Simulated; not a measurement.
**Co3Ge2: tests of the settings**

The task, for Co3Ge2: see how the k-point mesh shifted by half a step moves the results.

Computed with an electronic-structure code (DFT PBEsol, scalar-relativistic, plane waves, PAW, unless a step's input says otherwise).

2 further runs of the same task are left out: 1 that didn't finish, 1 set aside as unsound or not needed. Runs told in other sessions of the task aren't counted.

### Step 1. The system as given

It takes space group P-6m2 (No. 187, hexagonal). Conventional cell: a = 3.902 Å, b = 3.902 Å, c = 4.840 Å, α = 90.00°, β = 90.00°, γ = 120.00°. Around Co (site symmetry 3m) lie 5 Co at 2.35 to 2.58 Å and 6 Ge at 2.54 to 2.58 Å. Around Co (site symmetry -6m2) lie 5 Ge at 2.25 to 2.42 Å and 6 Co at 2.58 Å. Ge (site symmetry -6m2) has 8 Co at 2.42 to 2.54 Å in its first shell of neighbours. Ge (site symmetry -6m2) has 9 Co at 2.25 to 2.58 Å in its first shell of neighbours.

Coordinates:

```cif
data_structure
_symmetry_space_group_name_H-M 'P 1'
_symmetry_Int_Tables_number 1
_cell_length_a 3.9024
_cell_length_b 3.9024
_cell_length_c 4.8403
_cell_angle_alpha 90.000
_cell_angle_beta 90.000
_cell_angle_gamma 120.000
_cell_volume 63.84
loop_
_atom_site_label
_atom_site_type_symbol
_atom_site_fract_x
_atom_site_fract_y
_atom_site_fract_z
_atom_site_occupancy
Co1 Co 0.66667 0.33333 0.24227 1
Co2 Co 0.66667 0.33333 0.75773 1
Co3 Co 0.00000 0.00000 0.50000 1
Ge1 Ge 0.00000 0.00000 0.00000 1
Ge2 Ge 0.33333 0.66667 0.50000 1
```

The structure comes from the Materials Project (structure only); it is used as listed.

### Step 2. The base run, which the others are set against

input.yaml

```yaml
crystal:
  lattice:
    - [3.9024008337, 0.0, 0.0]
    - [-1.9512004168, 3.3795782577, 0.0]
    - [0.0, 0.0, 4.84032033]
  atoms:
    - { symbol: Co, position: [0.66666667, 0.33333333, 0.24226979], spin: 0.94 }
    - { symbol: Co, position: [0.66666667, 0.33333333, 0.75773021], spin: 0.94 }
    - { symbol: Co, position: [0.0, 0.0, 0.5], spin: 0.51 }
    - { symbol: Ge, position: [0.0, 0.0, 0.0] }
    - { symbol: Ge, position: [0.33333333, 0.66666667, 0.5] }
basis:
  ecutwfc: 420
kpoints:
  mp_grid: { grid: [12, 12, 8] }
hamiltonian:
  xc: pbesol
scf:
  occupations: { method: gaussian, width: 0.1 }
output:
  forces: true
  stress: true
  eigenvalues: true
  populations: true
magnetization:
  spin_polarized: true
```


### Step 3. K-point mesh shifted by half a step: 6×6×4

input.yaml

```yaml
crystal:
  lattice:
    - [3.9024008337, 0.0, 0.0]
    - [-1.9512004168, 3.3795782577, 0.0]
    - [0.0, 0.0, 4.84032033]
  atoms:
    - { symbol: Co, position: [0.6666666667, 0.3333333333, 0.24226979], spin: 0.92 }
    - { symbol: Co, position: [0.6666666667, 0.3333333333, 0.75773021], spin: 0.92 }
    - { symbol: Co, position: [0.0, 0.0, 0.5], spin: 0.47 }
    - { symbol: Ge, position: [0.0, 0.0, 0.0] }
    - { symbol: Ge, position: [0.3333333333, 0.6666666667, 0.5] }
basis:
  ecutwfc: 420
kpoints:
  mp_grid: { grid: [6, 6, 4], shift: [0.5, 0.5, 0.5] }
hamiltonian:
  xc: pbesol
scf:
  occupations: { method: gaussian, width: 0.1 }
output:
  forces: true
  stress: true
  eigenvalues: true
  populations: true
magnetization:
  spin_polarized: true
```

Command:

```sh
> dft run input.yaml --threads 1 --pin off --max-ram 2560MiB --backend cpu --events-out ev --progress --plain --runs-dir out
```

What it wrote, cut to the lines that bear on the results:

```text
Warning: crystal.symmetry: narrowed to the stabiliser of the k-point mesh — unitary ops 12 → 4; excluded 8 operations that carry a point of the 6×6×4 mesh (shift [0.5, 0.5, 0.5]) off the mesh (the run samples exactly the mesh kpoints.mp_grid names, as under crystal.symmetry.detect: false, [...]
Warning: RAYON_NUM_THREADS=1 ignored (pool sized by the plan → 1); use --threads N
[...]
Pseudopotentials: kind: paw
Pseudopotential: Co, paw, valence charge 17, recommended cutoff 420 eV (normal), Co.paw
Pseudopotential: Ge, paw, valence charge 14, recommended cutoff 420 eV (normal), Ge.paw
Functional definition: PBEsol
[...]
Crystal: 5 atoms, lattice volume = 63.836 Å³
Basis set: ecut = 420 eV, 1265 PW (Γ), exchange–correlation on 54×54×72 points (8 copies of the dense FFT grid, shifted against one another)
Bands: 49, of which v1, the nominal top of the filled ones, is band 40 counted from 1 (39 counted from 0)
Symmetry: 4 space group operations
k-points: 24 of 144 (time reversal used)
[...]
Starting moments: Σ|m| = 2.31 μB on 3 of 5 sites
[...]
SCF iter   1: F=—  HF=-23783.280103 eV  |F-HF|=—  |Δ(HF+E_count)|=         —  Δρ=6.78e-2 (↑2.25e-2 ↓6.78e-2)  dr2=2.36e0  dr2_m=6.23e-1  M=2.777 μB ∫|m|=3.041 μB  β_m=0.30  ethr=2.95e-3  ⟨swp⟩=1.6  Hψ=10171  notcnv=0
[...]
spin=Collinear: Kerker preconditioning applied to the charge; magnetization (m = ρ↑ − ρ↓) channel mixes plain (no charge-response kernel on spin).
[...]
SCF iter  17: F=-23786.761285 eV  HF=-23786.761285 eV  |F-HF|=4.41e-8  |Δ(HF+E_count)|=  5.86e-10  Δρ=5.89e-6 (↑3.85e-6 ↓5.89e-6)  dr2=4.93e-8  dr2_m=8.38e-10  M=1.970 μB ∫|m|=2.305 μB  ethr=4.39e-11  ⟨swp⟩=8.1  Hψ=8761  notcnv=0
[...]
SCF converged after 17 iterations
Magnetization: 1.9699 μB (40.4850 up, 38.5150 down)
Absolute magnetization: 2.3053 μB (∫|ρ↑−ρ↓|, with the PAW one-centre terms)
Spin contamination: 0.0444 ħ² per cell (⟨S²⟩ above its minimum at these occupations)
Per-site moments (μB) at R_I (Å): [(0.8383373304598437, 0.9674472966525105), (0.8383373304598433, 0.9674472966525105), (0.4248559012144638, 0.9293840208721437), (-0.02570983703982057, 0.9983160680625), (-0.02238375303291972, 0.9293840208721437)]
Free energy (F): -23786.761285 eV
[...]
E sigma→0 (E₀):  -23786.752909 eV
Entropy (-TS):   -0.016752 eV (-3.350 meV/atom)
Fermi energy:    15.946892 eV
[...]
--- Forces (eV/Å), atoms counted from 1 ---
  atom   1  Co    -0.01450772     0.00837604     0.00254162
  atom   2  Co    -0.01450772     0.00837604    -0.00254162
  atom   3  Co     0.02039918    -0.01177747     0.00000000
  atom   4  Ge     0.00162448    -0.00093790     0.00000000
  atom   5  Ge     0.00699197    -0.00403682     0.00000000
[...]
--- Stress (GPa, compression-positive) ---
       -4.380464       0.139757       0.000000
        0.139757      -4.219087       0.000000
        0.000000       0.000000      -4.569323
  P = ⅓ Tr σ = -4.3896 GPa (-43.896 kbar)
--- Band table (eV; the first three rows and the last of 48) ---
[...]
--- Löwdin populations: 5 sites ---
  site symbol       q [e]    m [muB]
     0     Co     16.5464     0.8474
     1     Co     16.5464     0.8474
     2     Co     16.6294     0.4286
     3     Ge     14.3943    -0.0517
     4     Ge     14.3608    -0.0594
  spilling = 0.006615 (of n_electrons = 79.000000)
```

Wall time 39 s (1 thread of Arm Neoverse V1, shared host); peak memory 0.42 GiB.

This run gives -4757.3506 eV/atom at zero smearing, pressure -4.39 GPa, largest force 0.024 eV/Å and no gap on the mesh. Site moments in spheres: Co +0.84 (×2), Co +0.42 μB; cell moment 1.97 μB. The log warns that the mesh lowers the symmetry.

### Step 4. K-point mesh shifted by half a step set to 6×6×6

input.yaml: that of step 3 with these lines changed.

```diff
@@ -14,3 +14,3 @@
 kpoints:
-  mp_grid: { grid: [6, 6, 4], shift: [0.5, 0.5, 0.5] }
+  mp_grid: { grid: [6, 6, 6], shift: [0.5, 0.5, 0.5] }
 hamiltonian:
```

Command:

```sh
> dft run input.yaml --threads 1 --pin off --max-ram 2560MiB --backend cpu --events-out ev --progress --plain --runs-dir out
```

What it wrote:

```text
Warning: crystal.symmetry: narrowed to the stabiliser of the k-point mesh — unitary ops 12 → 4; excluded 8 operations that carry a point of the 6×6×6 mesh (shift [0.5, 0.5, 0.5]) off the mesh (the run samples exactly the mesh kpoints.mp_grid names, as under crystal.symmetry.detect: false, and its converged state has the mesh's symmetry, not the crystal's; ε∞, the Born charges and the force constants of a linear response (`dielectric:` by the response, `phonons.method: dfpt`) are averaged over those of the crystal's operations that the state keeps within a tolerance, where `mesh_tensors`, `unaveraged_element` or `gamma_mean_max_change_ev_ang2` stands beside them; a row that `dielectric.field_direction` solves alone is averaged likewise, with nothing beside; a Γ-centred mesh of equal divisions is mapped onto itself by every operation and keeps the whole group, as does a half-shifted one under kpoints.further_shifts: images)
Warning: RAYON_NUM_THREADS=1 ignored (pool sized by the plan → 1); use --threads N
Engine: dft, aarch64-unknown-linux-gnu
[... 4 set-up lines as earlier in the session ...]
  exchange = pbesol_x
  correlation = pbesol_c
Crystal: 5 atoms, lattice volume = 63.836 Å³
Basis set: ecut = 420 eV, 1265 PW (Γ), exchange–correlation on 54×54×72 points (8 copies of the dense FFT grid, shifted against one another)
Bands: 49, of which v1, the nominal top of the filled ones, is band 40 counted from 1 (39 counted from 0)
[... 1 set-up line as earlier in the session ...]
k-points: 36 of 216 (time reversal used)
Non-local potential: Co, projectors of the file, l = 0: 3, l = 1: 2, l = 2: 3, l = 3: 1
Non-local potential: Ge, projectors of the file, l = 0: 2, l = 1: 2, l = 2: 3, l = 3: 1
PAW form: soft (Blöchl's): semilocal exchange-correlation on the pseudo side does not see the compensation charge
PAW frozen core: Co, regenerated for the run's functional, and the local potential with it (the file was generated under x = pbe(κ = 0.804, μ = 0.2195149727645171), c = pbe(β = 0.06672455060314922))
PAW frozen core: Ge, regenerated for the run's functional, and the local potential with it (the file was generated under x = pbe(κ = 0.804, μ = 0.2195149727645171), c = pbe(β = 0.06672455060314922))
PAW one-centre angular grid: Co, 590 points (default); XC on 64 Gauss nodes
PAW one-centre angular grid: Ge, 590 points (default); XC on 64 Gauss nodes
Initial density: superposition of atomic densities (chi_scale 0.1, normalization cell)
Starting moments: Σ|m| = 2.31 μB on 3 of 5 sites
Initial wavefunctions: pseudopotential atomic-orbital guess
Functional: x = pbesol(κ = 0.804, μ = 0.12345679012345678), c = pbesol(β = 0.046)
iter 1 solved again at ethr=2.95e-3 eV; its pass at ethr=3.10e-3 eV (dr2=2.33e0 eV) is discarded
SCF iter   1: F=—  HF=-23783.285103 eV  |F-HF|=—  |Δ(HF+E_count)|=         —  Δρ=6.85e-2 (↑2.27e-2 ↓6.85e-2)  dr2=2.35e0  dr2_m=6.55e-1  M=2.799 μB ∫|m|=3.063 μB  β_m=0.30  ethr=2.95e-3  ⟨swp⟩=1.6  Hψ=15307  notcnv=0
Mixer restart at iter 1: flushing history
preconditioner: auto → Kerker (q_TF=auto, 2.827 Å⁻¹)  [metal: Δε(μ)=0.004 eV  Ē_g=14.753 eV  σ=0.100 eV  W_gap=0.02  n_scr=22 (ndim 8)  ℏωp=34.5 eV  f_vac=0.000  D(μ)=7.57/eV (n_scr^D=108)]
spin=Collinear: Kerker preconditioning applied to the charge; magnetization (m = ρ↑ − ρ↓) channel mixes plain (no charge-response kernel on spin).
SCF iter   2: F=—  HF=-23783.283737 eV  |F-HF|=—  |Δ(HF+E_count)|=   1.37e-3  Δρ=2.80e-2 (↑2.80e-2 ↓2.65e-2)  dr2=1.34e0  dr2_m=2.52e-1  M=2.668 μB ∫|m|=2.958 μB  β_m=0.39  ethr=2.95e-3  ⟨swp⟩=2.0  Hψ=4737  notcnv=0
SCF iter   3: F=—  HF=-23785.013260 eV  |F-HF|=—  |Δ(HF+E_count)|=    1.73e0  Δρ=2.06e-2 (↑2.06e-2 ↓1.71e-2)  dr2=1.41e0  dr2_m=3.53e-2  M=2.472 μB ∫|m|=2.781 μB  β_m=0.69  ethr=1.69e-3  ⟨swp⟩=2.0  Hψ=4509  notcnv=0  defer=219
SCF iter   4: F=—  HF=-23786.833961 eV  |F-HF|=—  |Δ(HF+E_count)|=    1.82e0  Δρ=2.77e-2 (↑1.31e-2 ↓2.77e-2)  dr2=1.34e0  dr2_m=5.03e-2  M=2.035 μB ∫|m|=2.377 μB  β_m=0.46  ethr=1.69e-3  ⟨swp⟩=2.0  Hψ=5106  notcnv=0  defer=223
SCF iter   5: F=—  HF=-23786.824593 eV  |F-HF|=—  |Δ(HF+E_count)|=   9.37e-3  Δρ=1.50e-2 (↑1.33e-2 ↓1.50e-2)  dr2=3.40e-1  dr2_m=1.21e-3  M=1.992 μB ∫|m|=2.308 μB  β_m=0.59  ethr=1.69e-3  ⟨swp⟩=2.1  Hψ=5216  notcnv=0  defer=226
SCF iter   6: F=—  HF=-23786.724233 eV  |F-HF|=—  |Δ(HF+E_count)|=   1.00e-1  Δρ=1.37e-2 (↑6.98e-3 ↓1.37e-2)  dr2=1.46e-1  dr2_m=8.06e-3  M=1.885 μB ∫|m|=2.200 μB  β_m=0.72  ethr=4.31e-4  ⟨swp⟩=2.1  Hψ=5265  notcnv=0  defer=226
SCF iter   7: F=—  HF=-23786.741184 eV  |F-HF|=—  |Δ(HF+E_count)|=   1.70e-2  Δρ=4.53e-3 (↑3.06e-3 ↓4.53e-3)  dr2=2.43e-2  dr2_m=4.85e-4  M=1.929 μB ∫|m|=2.254 μB  β_m=0.71  ethr=1.85e-4  ⟨swp⟩=2.4  Hψ=5592  notcnv=0  defer=219
SCF iter   8: F=—  HF=-23786.752029 eV  |F-HF|=—  |Δ(HF+E_count)|=   1.08e-2  Δρ=1.29e-3 (↑9.14e-4 ↓1.29e-3)  dr2=3.52e-3  dr2_m=5.63e-5  M=1.959 μB ∫|m|=2.288 μB  β_m=0.86  ethr=3.08e-5  ⟨swp⟩=2.0  Hψ=6387  notcnv=0  defer=219
SCF iter   9: F=—  HF=-23786.755177 eV  |F-HF|=—  |Δ(HF+E_count)|=   3.15e-3  Δρ=6.32e-4 (↑6.32e-4 ↓5.28e-4)  dr2=6.74e-4  dr2_m=2.18e-5  M=1.977 μB ∫|m|=2.309 μB  β_m=0.93  ethr=4.46e-6  ⟨swp⟩=3.0  Hψ=6903  notcnv=0  defer=219
SCF iter  10: F=—  HF=-23786.755199 eV  |F-HF|=—  |Δ(HF+E_count)|=   2.25e-5  Δρ=2.60e-4 (↑1.29e-4 ↓2.60e-4)  dr2=5.27e-5  dr2_m=7.98e-6  M=1.974 μB ∫|m|=2.307 μB  β_m=0.96  ethr=8.53e-7  ⟨swp⟩=2.0  Hψ=5768  notcnv=0  defer=219
SCF iter  11: F=—  HF=-23786.755206 eV  |F-HF|=—  |Δ(HF+E_count)|=   7.25e-6  Δρ=1.28e-4 (↑1.28e-4 ↓8.57e-5)  dr2=9.88e-6  dr2_m=2.13e-6  M=1.975 μB ∫|m|=2.308 μB  β_m=0.79  ethr=6.67e-8  ⟨swp⟩=2.0  Hψ=5483  notcnv=0  defer=219
SCF iter  12: F=—  HF=-23786.755199 eV  |F-HF|=—  |Δ(HF+E_count)|=   6.98e-6  Δρ=7.98e-5 (↑3.33e-5 ↓7.98e-5)  dr2=6.39e-6  dr2_m=4.42e-7  M=1.975 μB ∫|m|=2.308 μB  β_m=0.82  ethr=1.25e-8  ⟨swp⟩=2.0  Hψ=6249  notcnv=0  defer=219
SCF iter  13: F=—  HF=-23786.755200 eV  |F-HF|=—  |Δ(HF+E_count)|=   3.94e-7  Δρ=4.09e-5 (↑3.44e-5 ↓4.09e-5)  dr2=2.44e-6  dr2_m=1.50e-8  M=1.975 μB ∫|m|=2.308 μB  β_m=0.83  ethr=8.09e-9  ⟨swp⟩=2.4  Hψ=5596  notcnv=0  defer=219
SCF iter  14: F=—  HF=-23786.755200 eV  |F-HF|=—  |Δ(HF+E_count)|=   1.60e-7  Δρ=2.03e-5 (↑2.03e-5 ↓1.91e-5)  dr2=6.64e-7  dr2_m=3.57e-9  M=1.975 μB ∫|m|=2.308 μB  β_m=0.85  ethr=3.09e-9  ⟨swp⟩=2.0  Hψ=4386  notcnv=0  defer=219
SCF iter  15: F=—  HF=-23786.755200 eV  |F-HF|=—  |Δ(HF+E_count)|=   5.75e-9  Δρ=6.13e-6 (↑6.13e-6 ↓3.54e-6)  dr2=4.47e-8  dr2_m=2.13e-9  M=1.975 μB ∫|m|=2.308 μB  β_m=0.92  ethr=8.40e-10  ⟨swp⟩=2.0  Hψ=4175  notcnv=0  defer=219
SCF iter  16: F=-23786.755200 eV  HF=-23786.755200 eV  |F-HF|=6.62e-8  |Δ(HF+E_count)|=   1.11e-9  Δρ=8.25e-6 (↑4.54e-6 ↓8.25e-6)  dr2=7.62e-8  dr2_m=3.13e-9  M=1.975 μB ∫|m|=2.308 μB  ethr=5.66e-11  ⟨swp⟩=8.2  Hψ=13144  notcnv=0
SCF 1 converged in 16 iterations: F = -23786.755200 eV  dr2 = 7.62e-8
SCF converged after 16 iterations
Magnetization: 1.9749 μB (40.4875 up, 38.5125 down)
Absolute magnetization: 2.3081 μB (∫|ρ↑−ρ↓|, with the PAW one-centre terms)
Spin contamination: 0.0449 ħ² per cell (⟨S²⟩ above its minimum at these occupations)
Per-site moments (μB) at R_I (Å): [(0.8384936624171476, 0.9674472966525105), (0.838493662417147, 0.9674472966525105), (0.42829562377619074, 0.9293840208721437), (-0.025994661183173253, 0.9983160680625), (-0.021896217055232686, 0.9293840208721437)]
Free energy (F): -23786.755200 eV
Harris-Foulkes:  -23786.755200 eV  (|F-HF|=6.62e-8)
Internal energy: -23786.735746 eV  (E = F + TS)
E sigma→0 (E₀):  -23786.745473 eV
Entropy (-TS):   -0.019454 eV (-3.891 meV/atom)
Fermi energy:    15.946389 eV
--- Per-component energies (eV) ---
  E_band       = -946.119776
  E_kinetic    = 1593.130314
  E_local      = -13746.128497  (includes V_loc(G=0)·N_el)
  E_nonlocal   = 2219.610255
  E_hartree    = 5918.716434
  E_xc         = -625.436821
  E_vxc        = -746.155589  (∫ρ·V_xc dr)
  E_paw        = -8415.111631  (= ΣΔE_a)
  E_vpaw       = -2104.017976  (= ΣTr[D̂ρ^β])
  E_aug_tail   = 0.000771  (compensation charges beyond the density's cutoff)
  E_ewald      = -10733.917700
  E_core_change = 2.401130  (= ΣΔE_core)
  E_smearing   = -0.019454  (= −TS)
  E_closure    = 0.000000  (closes the sum)
  Σ components = -23786.755200   (vs F -23786.755200, Δ=0.00e0)
--- Forces (eV/Å), atoms counted from 1 ---
  atom   1  Co    -0.00779309     0.00449934     0.00809910
  atom   2  Co    -0.00779309     0.00449934    -0.00809910
  atom   3  Co     0.00632838    -0.00365369     0.00000000
  atom   4  Ge     0.00205191    -0.00118467     0.00000000
  atom   5  Ge     0.00720617    -0.00416048     0.00000000
  max |Σ_I F_I| component: 2.75e-7 eV/Å
--- Stress (GPa, compression-positive) ---
       -4.223395       0.010035       0.000000
        0.010035      -4.211807       0.000000
        0.000000       0.000000      -4.634693
  P = ⅓ Tr σ = -4.3566 GPa (-43.566 kbar)
--- Band table (eV; the first three rows and the last of 72) ---
  k-point 0 ↑: bands = ["-78.9701", "-78.9412", "-78.7899", "-42.7794", "-42.5455", "-42.3093", "-42.3044", "-42.2521", "-42.2402", "-42.2245", "-42.2188", "-42.2116", "-8.5473", "-8.5089", "-8.5085", "-8.4465", "-8.4439", "-8.3717", "-8.3556", "-8.3542", "-8.3527", "-8.3514", "3.8693", "7.9364", "10.7295", "11.4076", "11.5296", "12.5563", "12.8404", "13.0021", "13.1390", "13.2700", "13.8190", "13.8799", "14.9036", "14.9495", "15.2738", "15.4052", "15.4342", "16.6607", "17.0220", "17.3390", "19.2775", "19.6631", "20.4876", "21.3249", "22.3012", "23.0590", "23.7208"]
  k-point 1 ↑: bands = ["-78.9668", "-78.9446", "-78.7899", "-42.7516", "-42.5736", "-42.3063", "-42.3013", "-42.2578", "-42.2478", "-42.2209", "-42.2142", "-42.2127", "-8.5470", "-8.5084", "-8.5079", "-8.4472", "-8.4448", "-8.3686", "-8.3554", "-8.3541", "-8.3523", "-8.3513", "4.1907", "7.0295", "10.9951", "11.6256", "11.7218", "12.6168", "12.7718", "12.9638", "13.2021", "13.4230", "13.7846", "13.8059", "14.9490", "15.0006", "15.0948", "15.2823", "15.3172", "16.9045", "17.3527", "17.8006", "18.7756", "19.3208", "20.6956", "21.1806", "22.0253", "22.6443", "23.8825"]
  k-point 2 ↑: bands = ["-78.9618", "-78.9497", "-78.7898", "-42.7093", "-42.6163", "-42.3028", "-42.2977", "-42.2635", "-42.2545", "-42.2172", "-42.2145", "-42.2110", "-8.5466", "-8.5080", "-8.5072", "-8.4479", "-8.4457", "-8.3654", "-8.3547", "-8.3534", "-8.3523", "-8.3516", "4.7510", "6.0390", "11.2472", "11.7555", "12.0039", "12.2633", "12.5697", "13.4110", "13.4211", "13.5648", "13.6623", "13.7007", "14.6814", "15.0584", "15.0841", "15.1244", "15.1992", "17.1439", "17.9083", "18.1124", "18.6841", "19.0050", "20.2230", "21.4921", "22.1612", "22.4527", "23.4416"]
  k-point 35 ↓: bands = ["-78.2742", "-77.9728", "-77.9598", "-41.7882", "-41.7824", "-41.6976", "-41.6138", "-41.5150", "-41.3552", "-41.3533", "-41.3444", "-41.3402", "-8.5488", "-8.5182", "-8.5163", "-8.4612", "-8.4500", "-8.3705", "-8.3636", "-8.3622", "-8.3590", "-8.3580", "6.2008", "7.0697", "9.6190", "10.6116", "12.3471", "12.7791", "13.1513", "13.7088", "13.8960", "14.0009", "14.3223", "14.5976", "14.8237", "15.0476", "15.4653", "15.5012", "15.7855", "16.2120", "16.2596", "17.4050", "18.7176", "18.7876", "20.0285", "22.1988", "23.2848", "24.9197", "26.1729"]
--- Löwdin populations: 5 sites ---
  site symbol       q [e]    m [muB]
     0     Co     16.5456     0.8472
     1     Co     16.5456     0.8472
     2     Co     16.6294     0.4319
     3     Ge     14.3941    -0.0525
     4     Ge     14.3624    -0.0571
  spilling = 0.006618 (of n_electrons = 79.000000)
```

Wall time 55 s (1 thread of Arm Neoverse V1, shared host); peak memory 0.45 GiB.

This run gives -4757.3491 eV/atom at zero smearing, pressure -4.36 GPa, largest force 0.012 eV/Å and no gap on the mesh. Site moments in spheres: Co +0.84 (×2), Co +0.43 μB; cell moment 1.97 μB. The log warns that the mesh lowers the symmetry.

[end of part 1 of 2]
